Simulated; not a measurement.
# C5H8O3Sn: one molecule under many settings

Aim: run C5H8O3Sn under a spread of inputs, and see what each costs and gives.

Method: the settings change from run to run; program: unnamed code, Gaussian basis.

**1. The relaxed structure**

The geometry comes from an earlier relaxation with PBE0-D4 in a triple-zeta def2 set; it is a stationary point, not always the lowest conformer. Sn takes a core potential in def2 sets; no spin-orbit term is included.

SMILES `CC1=CC(C)=[O+][Sn-]([OH])[O]1`, 17 atoms, charge 0, spin multiplicity 1.

Atoms are counted from 1 here; the program's logs count them from 0.

Bond lengths: C1–C2 1.497 Å, C1–H10 1.089 Å, C1–H11 1.093 Å, C1–H12 1.093 Å, C2–C3 1.398 Å, C2–O9 1.269 Å, C3–C4 1.398 Å, C3–H13 1.081 Å, C4–C5 1.497 Å, C4–O6 1.269 Å, C5–H14 1.093 Å, C5–H15 1.089 Å, C5–H16 1.093 Å, O6–Sn7 2.171 Å, Sn7–O8 1.986 Å, Sn7–O9 2.171 Å, O8–H17 0.960 Å. Angles: C2–C1–H10 112.7°, C2–C1–H11 108.9°, C2–C1–H12 108.9°, H10–C1–H11 109.6°, H10–C1–H12 109.5°, H11–C1–H12 107.0°, C1–C2–C3 119.2°, C1–C2–O9 115.1°, C3–C2–O9 125.6°, C2–C3–C4 125.5°, C2–C3–H13 117.2°, C4–C3–H13 117.2°, C3–C4–C5 119.2°, C3–C4–O6 125.6°, C5–C4–O6 115.1°, C4–C5–H14 108.9°, C4–C5–H15 112.7°, C4–C5–H16 109.0° and more.

**2. wB97M-V/def2-SVPD**

Set apart from the defaults: multiplicity 3.

in.yaml reads:

```yaml
crystal:
  periodic: [false, false, false]
  atoms:
    - {symbol: C, position_ang: [2.244316, -1.225073, -0.608309]}
    - {symbol: C, position_ang: [1.238678, -0.307076, 0.014338]}
    - {symbol: C, position_ang: [0.008188, -0.111339, -0.619585]}
    - {symbol: C, position_ang: [-0.977757, 0.793756, -0.215844]}
    - {symbol: C, position_ang: [-2.193848, 0.979335, -1.069315]}
    - {symbol: O, position_ang: [-0.938804, 1.510426, 0.830301]}
    - {symbol: Sn, position_ang: [0.388128, 1.313790, 2.537491]}
    - {symbol: O, position_ang: [-0.502399, -0.348737, 3.160561]}
    - {symbol: O, position_ang: [1.609003, 0.245020, 1.094900]}
    - {symbol: H, position_ang: [1.889677, -1.667473, -1.537827]}
    - {symbol: H, position_ang: [2.491329, -2.016259, 0.103850]}
    - {symbol: H, position_ang: [3.164681, -0.667167, -0.797146]}
    - {symbol: H, position_ang: [-0.165431, -0.653020, -1.538359]}
    - {symbol: H, position_ang: [-2.264868, 2.029732, -1.361809]}
    - {symbol: H, position_ang: [-2.180679, 0.353594, -1.960225]}
    - {symbol: H, position_ang: [-3.082429, 0.752943, -0.474958]}
    - {symbol: H, position_ang: [-0.746788, -0.982953, 2.482136]}
basis:
  gaussian: {orbitals: def2-SVPD}
magnetization: {spin_polarized: true, initial_magnetization: 2}
hamiltonian: {xc: {name: wB97M-V}}
```

The run is started by

```bash
$ dft run in.yaml --threads 4 --pin off --events-out ev --progress --plain --max-ram 66560MiB --backend cpu
```

What it wrote (excerpt; [...] marks lines left out):

```text
Functional definition: wB97M-V
  name "wB97M-V"
  cite "Mardirossian & Head-Gordon, J. Chem. Phys. 144, 214110 (2016) doi:10.1063/1.4952647"
  cite "Becke, J. Chem. Phys. 107, 8554 (1997) doi:10.1063/1.475007"
  cite "Vydrov & Van Voorhis, J. Chem. Phys. 133, 244103 (2010) doi:10.1063/1.3521275"
  # Of w^i u^j: cxij and so on, Table III.
[...]
  gx(w, u) = 1 - cx + cx01*u + cx10*w
  gss(w, u) = css00 + css04*u^4 + css10*w + css20*w^2 + css43*w^4*u^3
  gos(w, u) = cos00 + cos10*w + (cos20 + cos21*u)*w^2 + (cos60 + cos61*u)*w^6
[...]
      + integral(e_c_pw_mod_opposite_spin*gos(b97_w_opposite, b97_u_opposite)) + vv10(b, c)
2294 factors; their error is unknown
833 factors; integrals over basis functions are off by at most 1.3e-5 eV
[...]
mean field -17273.54387445 eV, -634.7910289573 hartree, gradient 1.9e-5 eV, S^2 2.006269; 2 other end points of the search recorded, 0 dependent functions left out
reference -17273.54394420 eV, -634.7910315206 hartree; 43, 41 occupied and 222, 224 virtual orbitals, 2294 factors
Total energy: -17273.54394420 eV, -634.7910315206 hartree
```

It took 63 s on 4 threads of AMD EPYC 7R13, shared host; peak memory 2.3 GiB.

⟨S²⟩ 2.006.

**3. RPBE/def2-mTZVPP**

Set apart from the defaults: charge +1, multiplicity 2, D3(BJ) dispersion.

Edit in.yaml of step 2 so:

```diff
@@ -21,4 +21,6 @@
 basis:
-  gaussian: {orbitals: def2-SVPD}
-magnetization: {spin_polarized: true, initial_magnetization: 2}
-hamiltonian: {xc: {name: wB97M-V}}
+  gaussian: {orbitals: def2-mTZVPP}
+total_charge: 1
+magnetization: {spin_polarized: true, initial_magnetization: 1}
+hamiltonian: {xc: {name: RPBE}, dispersion: d3bj}
+output: {forces: true}
```

Same command.

What it wrote (excerpt; [...] marks lines left out):

```text
Functional definition: RPBE
  name "RPBE"
  cite "Hammer, Hansen & Nørskov, Phys. Rev. B 59, 7413 (1999) doi:10.1103/PhysRevB.59.7413"
  cite "Perdew, Burke & Ernzerhof, Phys. Rev. Lett. 77, 3865 (1996) doi:10.1103/PhysRevLett.77.3865"
[...]
2214 factors; their error is unknown
[...]
mean field -17287.73448138 eV, -635.3125241433 hartree, gradient 2.0e-5 eV, S^2 0.754791; 6 other end points of the search recorded, 0 dependent functions left out
[...]
reference -17287.73453292 eV, -635.3125260374 hartree; 42, 41 occupied and 201, 202 virtual orbitals, 2214 factors
Total energy: -17290.05553390 eV, -635.3978212503 hartree
Atom 0 at     2.244316    -1.225073    -0.608309 Å, force    -0.128864     0.069511    -0.127858 eV/Å
Atom 1 at     1.238678    -0.307076     0.014338 Å, force     1.241666    -0.679480    -0.464298 eV/Å
[...]
Atom 7 at    -0.502399    -0.348737     3.160561 Å, force    -0.162638    -0.088775     1.140278 eV/Å
Atom 8 at     1.609003     0.245020     1.094900 Å, force     0.179703     0.131259     0.855258 eV/Å
Atom 9 at     1.889677    -1.667473    -1.537827 Å, force    -0.074302    -0.094533    -0.214449 eV/Å
Atom 10 at     2.491329    -2.016259     0.103850 Å, force     0.088742    -0.188428     0.206898 eV/Å
Atom 11 at     3.164681    -0.667167    -0.797146 Å, force     0.276923     0.114727    -0.045500 eV/Å
Atom 12 at    -0.165431    -0.653020    -1.538359 Å, force    -0.052555    -0.151591    -0.218908 eV/Å
Atom 13 at    -2.264868     2.029732    -1.361809 Å, force    -0.065247     0.285790    -0.081525 eV/Å
Atom 14 at    -2.180679     0.353594    -1.960225 Å, force     0.004655    -0.134255    -0.206789 eV/Å
Atom 15 at    -3.082429     0.752943    -0.474958 Å, force    -0.236165    -0.027318     0.173718 eV/Å
Atom 16 at    -0.746788    -0.982953     2.482136 Å, force    -0.158004    -0.456858    -0.661911 eV/Å
Dipole moment:    -0.029418    -0.262009    -0.969158 e Å
```

Run time: 46 s. Hardware: 4 threads of AMD EPYC 7R13, shared host; peak memory 1.1 GiB.

Largest force 1.490 eV/Å, ⟨S²⟩ 0.755.

**4. r2SCANh/STO-3G**

Options: charge -1, multiplicity 2, high accuracy.

Edit in.yaml of step 3 so:

```diff
@@ -21,6 +21,7 @@
 basis:
-  gaussian: {orbitals: def2-mTZVPP}
-total_charge: 1
+  gaussian: {orbitals: STO-3G}
+total_charge: -1
 magnetization: {spin_polarized: true, initial_magnetization: 1}
-hamiltonian: {xc: {name: RPBE}, dispersion: d3bj}
+hamiltonian: {xc: {name: r2SCANh}}
+accuracy: high
 output: {forces: true}
```

Launched as before.

What it wrote (excerpt; [...] marks lines left out):

```text
Functional definition: r2SCANh
  name "r2SCANh"
  cite "Bursch, Neugebauer, Ehlert & Grimme, J. Chem. Phys. 156, 134105 (2022) doi:10.1063/5.0086040"
  cite "Furness, Kaplan, Ning, Perdew & Sun, J. Phys. Chem. Lett. 11, 8208 (2020) doi:10.1021/acs.jpclett.0c02405"
  cite "Furness, Kaplan, Ning, Perdew & Sun, J. Phys. Chem. Lett. 11, 9248 (2020) doi:10.1021/acs.jpclett.0c03077"
  parent r2scan
[...]
1682 factors; integrals over basis functions are off by at most 2.9e-8 eV
[...]
mean field -173630.54244122 eV, -6380.8047437062 hartree, gradient 3.6e-8 eV, S^2 0.775170; 0 other end points of the search recorded, 0 dependent functions left out
[...]
reference -173630.54244259 eV, -6380.8047437566 hartree; 57, 56 occupied and 18, 19 virtual orbitals, 1682 factors
Total energy: -173630.54244259 eV, -6380.8047437566 hartree
[...]
Atom 7 at    -0.502399    -0.348737     3.160561 Å, force     1.087671     2.763544     2.738955 eV/Å
Atom 8 at     1.609003     0.245020     1.094900 Å, force     2.005077     3.529413     6.827938 eV/Å
Atom 9 at     1.889677    -1.667473    -1.537827 Å, force    -0.042621    -0.117736    -0.204318 eV/Å
Atom 10 at     2.491329    -2.016259     0.103850 Å, force     0.331722    -0.519068    -0.021395 eV/Å
Atom 11 at     3.164681    -0.667167    -0.797146 Å, force     0.497110    -0.078487    -0.266631 eV/Å
Atom 12 at    -0.165431    -0.653020    -1.538359 Å, force    -0.066570    -0.211045    -0.368311 eV/Å
Atom 13 at    -2.264868     2.029732    -1.361809 Å, force    -0.311665     0.324321    -0.351182 eV/Å
Atom 14 at    -2.180679     0.353594    -1.960225 Å, force    -0.034159    -0.122642    -0.204012 eV/Å
Atom 15 at    -3.082429     0.752943    -0.474958 Å, force    -0.603080    -0.055208    -0.117552 eV/Å
Atom 16 at    -0.746788    -0.982953     2.482136 Å, force    -0.510633    -1.635292    -2.898819 eV/Å
Dipole moment:     0.006199     0.057383     0.215141 e Å
```

It took 22 s on 4 threads of AMD EPYC 7R13, shared host.

Largest force 7.944 eV/Å, ⟨S²⟩ 0.775.

**5. wB97X-V/x2c-TZVPPall**

Set apart from the defaults: multiplicity 3, coordinates scaled by 1.05.

in.yaml reads:

```yaml
crystal:
  periodic: [false, false, false]
  atoms:
    - {symbol: C, position_ang: [2.356532, -1.286327, -0.638725]}
    - {symbol: C, position_ang: [1.300612, -0.322430, 0.015055]}
    - {symbol: C, position_ang: [0.008597, -0.116906, -0.650565]}
    - {symbol: C, position_ang: [-1.026644, 0.833444, -0.226636]}
    - {symbol: C, position_ang: [-2.303540, 1.028302, -1.122780]}
    - {symbol: O, position_ang: [-0.985745, 1.585947, 0.871816]}
    - {symbol: Sn, position_ang: [0.407535, 1.379480, 2.664365]}
    - {symbol: O, position_ang: [-0.527519, -0.366173, 3.318590]}
    - {symbol: O, position_ang: [1.689453, 0.257271, 1.149645]}
    - {symbol: H, position_ang: [1.984161, -1.750847, -1.614718]}
    - {symbol: H, position_ang: [2.615896, -2.117072, 0.109043]}
    - {symbol: H, position_ang: [3.322915, -0.700526, -0.837003]}
    - {symbol: H, position_ang: [-0.173703, -0.685671, -1.615277]}
    - {symbol: H, position_ang: [-2.378112, 2.131218, -1.429900]}
    - {symbol: H, position_ang: [-2.289713, 0.371274, -2.058236]}
    - {symbol: H, position_ang: [-3.236550, 0.790590, -0.498706]}
    - {symbol: H, position_ang: [-0.784127, -1.032101, 2.606243]}
basis:
  gaussian: {orbitals: x2c-TZVPPall}
magnetization: {spin_polarized: true, initial_magnetization: 2}
hamiltonian: {xc: {name: wB97X-V}}
output: {forces: true}
```

The run is started by

```bash
$ dft run in.yaml --threads 4 --pin off --events-out ev --progress --plain --max-ram 66560MiB --backend cuda --devices 0, --max-vram 37GiB
```

What it wrote (excerpt; [...] marks lines left out):

```text
Functional definition: wB97X-V
  name "wB97X-V"
  cite "Mardirossian & Head-Gordon, Phys. Chem. Chem. Phys. 16, 9904 (2014) doi:10.1039/C3CP54374A"
  cite "Becke, J. Chem. Phys. 107, 8554 (1997) doi:10.1063/1.475007"
  cite "Vydrov & Van Voorhis, J. Chem. Phys. 133, 244103 (2010) doi:10.1063/1.3521275"
[...]
      + integral(e_c_pw_opposite_spin*poly(b97_u_opposite, cos0, cos1)) + vv10(b, c)
2461 factors; their error is unknown
526 factors; integrals over basis functions are off by at most 8.2e-6 eV
[...]
mean field -179529.79020510 eV, -6597.5981003749 hartree, gradient 4.1e-5 eV, S^2 2.008453; 2 other end points of the search recorded, 0 dependent functions left out
[...]
reference -179529.79020265 eV, -6597.5981002848 hartree; 57, 55 occupied and 363, 365 virtual orbitals, 2461 factors
Total energy: -179529.79020265 eV, -6597.5981002848 hartree
Relativity: scalar
[...]
Atom 7 at    -0.527519    -0.366173     3.318590 Å, force     0.152542    -0.092234    -1.905139 eV/Å
Atom 8 at     1.689453     0.257271     1.149645 Å, force    -1.344113    -0.345655    -1.279518 eV/Å
Atom 9 at     1.984161    -1.750847    -1.614718 Å, force     0.487582     0.642057     1.331233 eV/Å
Atom 10 at     2.615896    -2.117072     0.109043 Å, force    -0.357704     1.080648    -1.071128 eV/Å
Atom 11 at     3.322915    -0.700526    -0.837003 Å, force    -1.319238    -0.816737     0.208715 eV/Å
Atom 12 at    -0.173703    -0.685671    -1.615277 Å, force     0.230071     0.748316     1.363353 eV/Å
Atom 13 at    -2.378112     2.131218    -1.429900 Å, force     0.098350    -1.520264     0.356769 eV/Å
Atom 14 at    -2.289713     0.371274    -2.058236 Å, force    -0.000174     0.884903     1.279624 eV/Å
Atom 15 at    -3.236550     0.790590    -0.498706 Å, force     1.241557     0.284806    -0.904699 eV/Å
Atom 16 at    -0.784127    -1.032101     2.606243 Å, force     0.607445     1.528038     1.455222 eV/Å
Dipole moment:     0.048933    -0.068584    -0.798634 e Å
```

Wall time 16 s (1 × H100 (card shared with other runs) with 4 threads of AMD EPYC 7R13, shared host); peak host memory 1.4 GiB.

Largest force 2.208 eV/Å, dipole 3.86 D, ⟨S²⟩ 2.008.

(Continued in part 2 of 2.)
